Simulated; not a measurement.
**CuSiO3 (Pmma): which magnetic order lies lowest**

Aim: compare the state of CuSiO3 (Pmma) with parallel moments with one other state at the same geometry.

Program: an electronic-structure code. Level of theory: DFT PBE+U (U_eff = 4 eV on Cu 3d), scalar-relativistic, plane waves, PAW. These are calculated values, not measurements.

The runs add the D3(BJ) dispersion term to the functional named.

### Step 1. The structure to begin with

It takes space group Pmma (No. 51, orthorhombic). Conventional cell: a = 8.624 Å, b = 2.852 Å, c = 4.706 Å, α = 90.00°, β = 90.00°, γ = 90.00°. Si (site symmetry mm2) has 4 O at 1.63 to 1.68 Å as nearest neighbours. Around Cu (site symmetry 2/m) lie 4 O at 1.93 Å. Around O (site symmetry m) lie 1 Si at 1.63 Å and 2 Cu at 1.93 Å. O (site symmetry mm2) has 2 Si at 1.68 Å as nearest neighbours.

Structure file:

```cif
data_structure
_symmetry_space_group_name_H-M 'Pmma'
_symmetry_Int_Tables_number 51
_cell_length_a 8.6244
_cell_length_b 2.8516
_cell_length_c 4.7058
_cell_angle_alpha 90.000
_cell_angle_beta 90.000
_cell_angle_gamma 90.000
_cell_volume 115.73
loop_
_atom_site_label
_atom_site_type_symbol
_atom_site_symmetry_multiplicity
_atom_site_Wyckoff_symbol
_atom_site_fract_x
_atom_site_fract_y
_atom_site_fract_z
_atom_site_occupancy
Si1 Si 2 f 0.75000 0.50000 0.90914 1
Cu1 Cu 2 c 0.50000 0.00000 0.50000 1
O1 O 4 j 0.59297 0.50000 0.71771 1
O2 O 2 e 0.25000 0.00000 0.90354 1
```

This cell comes from an earlier session at PBE+U (U_eff = 4 eV on Cu 3d): 11.573 Å³/atom at -0.01 GPa, on a 2×6×4 mesh.

### Step 2. Antiferromagnetic, in the cell as typed

Contents of input.yaml:

```yaml
crystal:
  lattice:
    - [8.6243517555, 0.0, 0.0]
    - [0.0, 2.8515713099, 0.0]
    - [0.0, 0.0, 4.7058351392]
  atoms:
    - { symbol: Si, position: [0.75, 0.5, 0.909141975] }
    - { symbol: Si, position: [0.25, 0.5, 0.090858025] }
    - { symbol: Cu, position: [0.5, 0.0, 0.5], spin: 1.0 }
    - { symbol: Cu, position: [0.0, 0.0, 0.5], spin: -1.0 }
    - { symbol: O, position: [0.5929663312, 0.5, 0.7177148691] }
    - { symbol: O, position: [0.4070336688, 0.5, 0.2822851309] }
    - { symbol: O, position: [0.9070336688, 0.5, 0.7177148691] }
    - { symbol: O, position: [0.0929663312, 0.5, 0.2822851309] }
    - { symbol: O, position: [0.25, 0.0, 0.9035360398] }
    - { symbol: O, position: [0.75, 0.0, 0.0964639602] }
basis:
  ecutwfc: 420
  ecutrho_ratio: 4
kpoints:
  mp_grid: { grid: [2, 6, 4] }
hamiltonian:
  xc: pbe
  hubbard: { sites: [{ species: Cu, l: d, u_eff: 4.0 }] }
  dispersion: d3bj
scf:
  occupations: { method: gaussian, width: 0.05 }
output:
  forces: true
  stress: true
  eigenvalues: true
  populations: true
  hubbard: { sites: [{ species: Cu, l: d }] }
magnetization:
  spin_polarized: true
```

Started as:

```
$ dft run input.yaml --threads 8 --pin off --max-ram 22528MiB --backend cpu --events-out ev --progress --plain --runs-dir out
```

Standard output:

```text
Warning: RAYON_NUM_THREADS=8 ignored (pool sized by the plan → 8); use --threads N
Si: projections on atomic orbitals take those of the free atom [Ne] 3s2 3p2, of charge +0.00 (hamiltonian.pseudopotentials.projection_atoms); the dataset's partial waves leave at most 6.1e-8 of an orbital's norm unspanned inside its sphere
Cu: projections on atomic orbitals take those of the free atom [Ne] 3s2 3p6 3d10 4s1, of charge +0.00 (hamiltonian.pseudopotentials.projection_atoms); the dataset's partial waves leave at most 2.0e-6 of an orbital's norm unspanned inside its sphere
O: projections on atomic orbitals take those of the free atom [He] 2s2 2p4, of charge +0.00 (hamiltonian.pseudopotentials.projection_atoms); the dataset's partial waves leave at most 1.9e-8 of an orbital's norm unspanned inside its sphere
Engine: dft, x86_64-unknown-linux-gnu
Pseudopotentials: kind: paw
Pseudopotential: Si, paw, valence charge 4, recommended cutoff 420 eV (normal), Si.paw
Pseudopotential: Cu, paw, valence charge 19, recommended cutoff 420 eV (normal), Cu.paw
Pseudopotential: O, paw, valence charge 6, recommended cutoff 420 eV (normal), O.paw
Functional definition: PBE
  parameter kappa = 0.804
  parameter beta = 0.06672455060314922
  exchange = pbe_x(kappa = kappa, mu = beta*pi^2/3)
  correlation = pbe_c(beta = beta)
Crystal: 10 atoms, lattice volume = 115.730 Å³
Basis set: ecut = 420 eV, 2255 PW (Γ), exchange–correlation on 120×40×64 points (8 copies of the dense FFT grid, shifted against one another)
Bands: 52, of which v1, the nominal top of the filled ones, is band 41 counted from 1 (40 counted from 0)
Symmetry: 4 space group operations
Space group: P2/m (ITA 10), of the structure as read, at distance tolerance 4.9e-5 Å
Magnetic group: BNS 51.296 (UNI 394), of the structure as read, at distance tolerance 4.9e-5 Å
k-points: 24 of 48
Non-local potential: Si, projectors of the file, l = 0: 2, l = 1: 2, l = 2: 2
Non-local potential: Cu, projectors of the file, l = 0: 3, l = 1: 2, l = 2: 3, l = 3: 1
Non-local potential: O, projectors of the file, l = 0: 2, l = 1: 2, l = 2: 1
PAW form: soft (Blöchl's): semilocal exchange-correlation on the pseudo side does not see the compensation charge
PAW one-centre angular grid: Si, 110 points (default); XC on 64 Gauss nodes
PAW one-centre angular grid: Cu, 590 points (default); XC on 64 Gauss nodes
PAW one-centre angular grid: O, 110 points (default); XC on 64 Gauss nodes
Initial density: superposition of atomic densities (chi_scale 0.1, normalization cell, long waves kept (reshape's long-wave potential 0.16 eV rms))
Starting moments: Σ|m| = 2 μB on 2 of 10 sites
Starting magnetic order: altermagnet, d-wave, planar spin-momentum locking; spin-degenerate planes through Γ normal to [0 0 1], [1 0 0] of the run's lattice
Initial wavefunctions: pseudopotential atomic-orbital guess
Functional: x = pbe(κ = 0.804, μ = 0.2195149727645171), c = pbe(β = 0.06672455060314922)
SCF iter   1: F=—  HF=-17932.817303 eV  |F-HF|=—  |Δ(HF+E_count)|=         —  Δρ=8.43e-2 (↑8.43e-2 ↓8.43e-2)  dr2=1.72e1  dr2_m=3.32e0  M=0.000 μB ∫|m|=0.558 μB  β_m=0.30  ethr=3.10e-3  ⟨swp⟩=5.8  Hψ=10058  notcnv=0  defer=40
preconditioner: auto → Kerker (q_TF=auto, 2.576 Å⁻¹)  [metal: Δε(μ)=0.022 eV  Ē_g=15.219 eV  σ=0.050 eV  W_gap=0.25  n_scr=26 (ndim 8)  ℏωp=28.0 eV  f_vac=0.018  D(μ)=7.34/eV (n_scr^D=78)]
spin=Collinear: Kerker preconditioning applied to the charge; magnetization (m = ρ↑ − ρ↓) channel mixes plain (no charge-response kernel on spin).
SCF iter   2: F=—  HF=-17930.197416 eV  |F-HF|=—  |Δ(HF+E_count)|=    2.62e0  Δρ=3.79e-2 (↑3.79e-2 ↓3.79e-2)  dr2=4.46e0  dr2_m=6.42e-1  M=-0.000 μB ∫|m|=1.257 μB  β_m=0.30  ethr=3.10e-3  ⟨swp⟩=2.9  Hψ=5358  notcnv=0  defer=204
preconditioner: auto → Resta (q_TF=auto, 2.576 Å⁻¹)  ε∞=4.7  [insulator: Δε(μ)=0.106 eV  Ē_g=14.605 eV  σ=0.050 eV  W_gap=0.86  n_scr=26 (ndim 8)  ℏωp=28.0 eV  f_vac=0.019  D(μ)=2.32/eV (n_scr^D=10)  ε∞_Penn≈4.7]
spin=Collinear: Resta preconditioning applied to the charge; magnetization (m = ρ↑ − ρ↓) channel mixes plain (no charge-response kernel on spin).
SCF iter   3: F=—  HF=-17929.619277 eV  |F-HF|=—  |Δ(HF+E_count)|=   5.78e-1  Δρ=2.29e-2 (↑2.29e-2 ↓2.28e-2)  dr2=1.54e0  dr2_m=2.39e-1  M=0.001 μB ∫|m|=1.368 μB  β_m=0.30  ethr=3.10e-3  ⟨swp⟩=3.2  Hψ=4724  notcnv=0  defer=184
SCF iter   4: F=—  HF=-17929.719628 eV  |F-HF|=—  |Δ(HF+E_count)|=   1.00e-1  Δρ=1.93e-2 (↑1.93e-2 ↓1.91e-2)  dr2=4.05e-1  dr2_m=1.99e-1  M=-0.000 μB ∫|m|=1.983 μB  β_m=1.00  ethr=1.88e-3  ⟨swp⟩=3.0  Hψ=4164  notcnv=0  defer=184
SCF iter   5: F=—  HF=-17930.086074 eV  |F-HF|=—  |Δ(HF+E_count)|=   3.66e-1  Δρ=6.61e-3 (↑6.39e-3 ↓6.61e-3)  dr2=1.07e-1  dr2_m=1.20e-2  M=0.000 μB ∫|m|=2.069 μB  β_m=1.00  ethr=4.94e-4  ⟨swp⟩=3.3  Hψ=5443  notcnv=0  defer=170
SCF iter   6: F=—  HF=-17930.263777 eV  |F-HF|=—  |Δ(HF+E_count)|=   1.78e-1  Δρ=6.69e-3 (↑6.69e-3 ↓6.58e-3)  dr2=1.51e-1  dr2_m=6.61e-3  M=0.000 μB ∫|m|=2.092 μB  β_m=0.30  ethr=1.31e-4  ⟨swp⟩=2.0  Hψ=2671  notcnv=0  defer=170
Mixer restart at iter 6: flushing history
spin-set hold released at iteration 6 (site moments contracting): the magnetisation degrees of freedom join the quasi-Newton model from the next iteration; the mixer history was flushed
SCF iter   7: F=—  HF=-17930.372624 eV  |F-HF|=—  |Δ(HF+E_count)|=   1.09e-1  Δρ=4.73e-3 (↑4.73e-3 ↓4.70e-3)  dr2=7.27e-2  dr2_m=6.44e-3  M=0.000 μB ∫|m|=2.096 μB  β_m=0.65  ethr=1.31e-4  ⟨swp⟩=2.3  Hψ=3408  notcnv=0  defer=166
SCF iter   8: F=—  HF=-17930.513929 eV  |F-HF|=—  |Δ(HF+E_count)|=   1.41e-1  Δρ=4.41e-3 (↑4.41e-3 ↓4.14e-3)  dr2=4.51e-2  dr2_m=5.81e-3  M=0.000 μB ∫|m|=2.109 μB  β_m=0.55  ethr=8.87e-5  ⟨swp⟩=2.4  Hψ=5052  notcnv=0  defer=174
SCF iter   9: F=—  HF=-17930.500356 eV  |F-HF|=—  |Δ(HF+E_count)|=   1.36e-2  Δρ=1.19e-3 (↑1.18e-3 ↓1.19e-3)  dr2=1.64e-3  dr2_m=4.23e-4  M=0.000 μB ∫|m|=2.104 μB  β_m=0.67  ethr=5.50e-5  ⟨swp⟩=2.1  Hψ=4734  notcnv=0  defer=174
SCF iter  10: F=—  HF=-17930.502033 eV  |F-HF|=—  |Δ(HF+E_count)|=   1.68e-3  Δρ=3.71e-4 (↑3.71e-4 ↓3.71e-4)  dr2=2.92e-4  dr2_m=8.50e-6  M=0.000 μB ∫|m|=2.102 μB  β_m=0.75  ethr=2.00e-6  ⟨swp⟩=2.0  Hψ=4540  notcnv=0  defer=174
SCF iter  11: F=—  HF=-17930.502107 eV  |F-HF|=—  |Δ(HF+E_count)|=   7.42e-5  Δρ=1.58e-4 (↑1.58e-4 ↓1.56e-4)  dr2=6.64e-5  dr2_m=3.97e-7  M=0.000 μB ∫|m|=2.101 μB  β_m=0.80  ethr=3.56e-7  ⟨swp⟩=2.0  Hψ=3866  notcnv=0  defer=174
SCF iter  12: F=—  HF=-17930.502117 eV  |F-HF|=—  |Δ(HF+E_count)|=   9.64e-6  Δρ=4.35e-5 (↑4.35e-5 ↓3.88e-5)  dr2=5.92e-6  dr2_m=3.82e-7  M=0.000 μB ∫|m|=2.101 μB  β_m=0.79  ethr=8.09e-8  ⟨swp⟩=2.0  Hψ=3879  notcnv=0  defer=174
SCF iter  13: F=—  HF=-17930.502120 eV  |F-HF|=—  |Δ(HF+E_count)|=   3.05e-6  Δρ=2.45e-5 (↑1.80e-5 ↓2.45e-5)  dr2=1.13e-6  dr2_m=8.71e-8  M=0.000 μB ∫|m|=2.101 μB  β_m=0.89  ethr=7.22e-9  ⟨swp⟩=2.0  Hψ=3680  notcnv=0  defer=174
SCF iter  14: F=—  HF=-17930.502121 eV  |F-HF|=—  |Δ(HF+E_count)|=   1.03e-6  Δρ=2.35e-5 (↑2.35e-5 ↓1.98e-5)  dr2=1.24e-6  dr2_m=5.11e-8  M=0.000 μB ∫|m|=2.101 μB  β_m=0.75  ethr=1.38e-9  ⟨swp⟩=2.0  Hψ=4266  notcnv=0  defer=174
SCF iter  15: F=—  HF=-17930.502121 eV  |F-HF|=—  |Δ(HF+E_count)|=   2.19e-7  Δρ=1.09e-5 (↑1.09e-5 ↓7.58e-6)  dr2=2.07e-7  dr2_m=1.31e-8  M=0.000 μB ∫|m|=2.101 μB  β_m=0.64  ethr=1.38e-9  ⟨swp⟩=2.0  Hψ=4290  notcnv=0  defer=174
iter 16 did not close the SCF: its close was put off for a magnetic moment that had not settled (scf_convergence_deferred on its scf_iter line)
SCF iter  16: F=-17930.502121 eV  HF=-17930.502121 eV  |F-HF|=1.35e-8  |Δ(HF+E_count)|=   2.76e-8  Δρ=4.59e-6 (↑4.46e-6 ↓4.59e-6)  dr2=3.94e-8  dr2_m=8.85e-9  M=0.000 μB ∫|m|=2.101 μB  β_m=0.74  ethr=1.22e-10  ⟨swp⟩=11.9  Hψ=11375  notcnv=0
SCF iter  17: F=-17930.502121 eV  HF=-17930.502121 eV  |F-HF|=5.02e-8  |Δ(HF+E_count)|=   2.16e-8  Δρ=4.30e-6 (↑4.30e-6 ↓4.09e-6)  dr2=3.94e-8  dr2_m=9.94e-10  M=0.000 μB ∫|m|=2.101 μB  ethr=4.81e-11  ⟨swp⟩=2.0  Hψ=7744  notcnv=0
SCF 1 converged in 17 iterations: F = -17930.502121 eV  dr2 = 3.94e-8
SCF converged after 17 iterations
Magnetization: 0.0000 μB (41.0000 up, 41.0000 down)
Absolute magnetization: 2.0725 μB (∫|ρ↑−ρ↓|, with the PAW one-centre terms)
Spin contamination: 0.9971 ħ² per cell (⟨S²⟩ above its minimum at these occupations)
Per-site moments (μB) at R_I (Å): [(8.595918003203464e-9, 0.6709499754300727), (8.595918007842261e-9, 0.6709499754300728), (0.684812513505028, 0.796175131729409), (-0.6848138588432698, 0.796175131729409), (0.11365839388387451, 0.6709499754300727), (0.11365839388387448, 0.6709499754300728), (-0.11365795604729531, 0.670949975430073), (-0.11365795604729527, 0.6709499754300728), (5.208557163952898e-8, 0.6914659422028712), (5.20855717591084e-8, 0.691465942202871)]
Free energy (F): -17930.502121 eV
Harris-Foulkes:  -17930.502121 eV  (|F-HF|=5.02e-8)
Internal energy: -17930.502121 eV  (E = F + TS)
E sigma→0 (E₀):  -17930.502121 eV
Fermi energy:    7.361297 eV
--- Per-component energies (eV) ---
  E_band       = -1173.333853
  E_kinetic    = 1743.618077
  E_local      = -14171.675649  (includes V_loc(G=0)·N_el)
  E_nonlocal   = 1113.984620
  E_hartree    = 6088.826080
  E_xc         = -731.857697
  E_vxc        = -889.175939  (∫ρ·V_xc dr)
  E_hubbard    = 1.132674  (on-site DFT+U / exact-exchange correction)
  E_vhub       = -34.922334  (the Hubbard potential's part of the band-sum identity)
  E_paw        = -5296.637991  (= ΣΔE_a)
  E_vpaw       = -1112.853949  (= ΣTr[D̂ρ^β])
  E_aug_tail   = 0.015874  (compensation charges beyond the density's cutoff)
  E_ewald      = -6676.005393
  E_disp       = -1.902714  (pairwise vdW)
  E_smearing   = -0.000000  (= −TS)
  E_closure    = -0.000000  (closes the sum)
  Σ components = -17930.502121   (vs F -17930.502121, Δ=0.00e0)
--- Forces (eV/Å), atoms counted from 1 ---
  atom   1  Si     0.00000625     0.00000000     0.00512502
  atom   2  Si    -0.00000625     0.00000000    -0.00512502
  atom   3  Cu     0.00000000     0.00000000     0.00000000
  atom   4  Cu     0.00000000     0.00000000     0.00000000
  atom   5  O      0.00420969     0.00000000    -0.00554354
  atom   6  O     -0.00420969     0.00000000     0.00554354
  atom   7  O     -0.00421495     0.00000000    -0.00554201
  atom   8  O      0.00421495     0.00000000     0.00554201
  atom   9  O      0.00000016     0.00000000    -0.00088311
  atom  10  O     -0.00000016     0.00000000     0.00088311
  max |Σ_I F_I| component: 8.67e-19 eV/Å
--- Stress (GPa, compression-positive) ---
       -0.018662       0.000000       0.000011
        0.000000      -0.020230       0.000000
        0.000012       0.000000      -0.023583
  P = ⅓ Tr σ = -0.0208 GPa (-0.208 kbar)
--- Band table (eV; the first three rows and the last of 48) ---
  k-point 0 ↑: bands = ["-105.7851", "-104.8534", "-63.5742", "-63.5469", "-62.3862", "-62.3599", "-62.2727", "-61.9466", "-13.7170", "-13.5215", "-11.9527", "-11.7268", "-11.4445", "-11.2018", "-1.5949", "-0.6059", "0.1848", "0.5061", "1.2860", "1.3493", "1.5954", "1.6059", "1.9287", "2.1529", "2.5364", "2.5394", "2.8031", "2.9206", "3.0801", "3.4189", "3.4948", "3.8984", "4.1953", "4.2919", "4.4097", "4.4274", "4.6611", "4.6949", "4.7609", "5.7368", "6.5500", "8.6797", "10.0497", "11.6714", "13.3072", "13.3831", "13.4529", "15.1440", "15.3499", "16.7593", "18.4060", "18.4770"]
[... 3 lines left out ...]
Occupation matrices written to <dir>
--- Löwdin populations: 10 sites ---
  site symbol       q [e]    m [muB]
     0     Si      2.3178     0.0000
     1     Si      2.3178     0.0000
     2     Cu     17.7947     0.6238
     3     Cu     17.7947    -0.6238
     4      O      6.8865     0.1658
     5      O      6.8865     0.1658
     6      O      6.8865    -0.1658
     7      O      6.8865    -0.1658
     8      O      6.7787     0.0000
     9      O      6.7787     0.0000
  spilling = 0.008189 (of n_electrons = 82.000000)
--- Occupation matrices: 2 shells (run DFT+U table (all-electron-ortho-atomic); ε = 5.14e-3) ---
  Cu2 d_3D: site group C2h (2/m)
  Cu2 d_3D up     Tr n = 4.9680  λ = 0.985 0.991 0.997 0.997 0.998  [xz 0.59 Ag(1.00) | yz 0.67 Bg(1.00) | 3× z2 0.33 Ag(0.67)]
  Cu2 d_3D dn     Tr n = 4.3289  λ = 0.352 0.983 0.997 0.998 0.998  [yz 0.60 Bg(1.00) | xz 0.59 Ag(1.00) | 3× z2 0.33 Ag(0.67)]
  Cu3 d_3D: site group C2h (2/m)
  Cu3 d_3D up     Tr n = 4.3289  λ = 0.352 0.983 0.997 0.998 0.998  [yz 0.60 Bg(1.00) | xz 0.59 Ag(1.00) | 3× z2 0.33 Ag(0.67)]
  Cu3 d_3D dn     Tr n = 4.9680  λ = 0.985 0.991 0.997 0.997 0.998  [xz 0.59 Ag(1.00) | yz 0.67 Bg(1.00) | 3× z2 0.33 Ag(0.67)]
  Tr n, λ and their labels are of the run-group-symmetrised matrices; stabiliser: 8 of 16 elements of G0×{1,Θ} (closed), max defect 1.6e-6 at τ = 1.1e-3
```

Run time: 4 s. Hardware: 8 threads of Intel Xeon Platinum 8488C (Sapphire Rapids), shared host; peak memory 0.85 GiB.

Read off: volume 11.573 Å³/atom, pressure -0.02 GPa, mesh gap 1.60 eV, moments in the atoms' spheres Cu 0.68, -0.68; O 0.11, -0.11 μB.

In this order, neighbours among magnetic atoms: 2 of 2 parallel, 2 of 4 parallel (shell by shell, nearest first).

### Step 3. Comparison

```csv
order,above the lowest (meV/atom),largest moment (μB),pressure (GPa),gap on the mesh (eV),order kept
ferromagnetic,0.4,0.69,0.0,1.38,yes
"antiferromagnetic, in the cell as typed",0.0,0.69,0.0,1.60,yes
```

The first row is the run of the earlier session that started with parallel moments (-1793.0498 eV/atom).

The work goes on in this order: antiferromagnetic, in the cell as typed, the lowest.

(Part 1 of 2 ends here.)
